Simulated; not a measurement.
Crystal: CuO2.

```
Cu O
1.0
     1.41261   -5.21075    0.00000
     1.41261    5.21075    0.00000
     0.00000    0.00000    4.34342
Cu O
2 4
Direct
  0.16725 0.83275 0.75000
  0.83275 0.16725 0.25000
  0.78897 0.21103 0.75000
  0.21103 0.78897 0.25000
  0.55149 0.44851 0.75000
  0.44851 0.55149 0.25000
```

The cell comes from a database or a generator and needn't be the stable form of this composition.

* Program: an electronic-structure code
* Task: relaxation of cell and atoms
* Functional: PBEsol
* Potentials or basis: built-in PAW
* Cutoff: 420 eV (not typed: the program's choice for these potentials)
* k mesh: 10 × 10 × 6
* Occupations: fermi-dirac, width 0.05 eV
* Spin: no spin polarisation

At the start: volume 10.66 Å³/atom.

How do energy, volume and symmetry change on relaxing?

It ends after 16 steps and the volume is 9.30 Å³/atom (-12.7 %); space group Cmcm (No. 63, to 0.05 Å).

Step by step:
```
step  energy change (eV)  largest force (eV/Å)  volume (Å³)
   1              0.0000                0.5173        63.94
   2             -0.1238                0.2581        60.37
   3             -0.1720                0.2093        56.26
   4             -0.1703                0.0990        57.88
   5             -0.1746                0.0748        57.51
   6             -0.1767                0.0502        57.34
   7             -0.1824                0.0204        56.71
   8             -0.1830                0.0089        56.66
   9             -0.1829                0.0076        56.67
  10             -0.1829                0.0007        56.67
  11             -0.1607                0.0025        56.67
  12             -0.1677                0.0068        55.78
  13             -0.1671                0.0071        55.92
  14             -0.1628                0.0069        55.92
  15             -0.1635                0.0034        55.81
  16             -0.1629                0.0035        55.81
```

Final structure:
```
Cu O
1.0
     1.41290   -4.84237    0.00000
     1.41290    4.84237    0.00000
     0.00000    0.00000    4.07860
Cu O
2 4
Direct
  0.15927 0.84073 0.75000
  0.84073 0.15927 0.25000
  0.79059 0.20941 0.75000
  0.20941 0.79059 0.25000
  0.53255 0.46745 0.75000
  0.46745 0.53255 0.25000
```

Caveat: the plane-wave basis is chosen anew once the cell has moved, so the energies of steps on either side of that aren't comparable; the pressure holds a Pulay correction of +1.0 GPa for the finite cutoff; the run has no spin polarisation; the PAW data sets come from PBE, with cores solved anew for the run's functional, which leaves a small shift of forces and pressure.

Time and hardware: the PBEsol cell relaxation behind this (6 atoms in its input) took 6.4 min of wall time on 2 threads of AMD EPYC 7571, with a peak memory of 0.59 GiB. Command: `dft run input.yaml --threads 2 --pin off --max-ram 5632MiB --backend cpu --events-out ev --progress --plain --runs-dir out`. The host was shared with other jobs. The program was a development build.
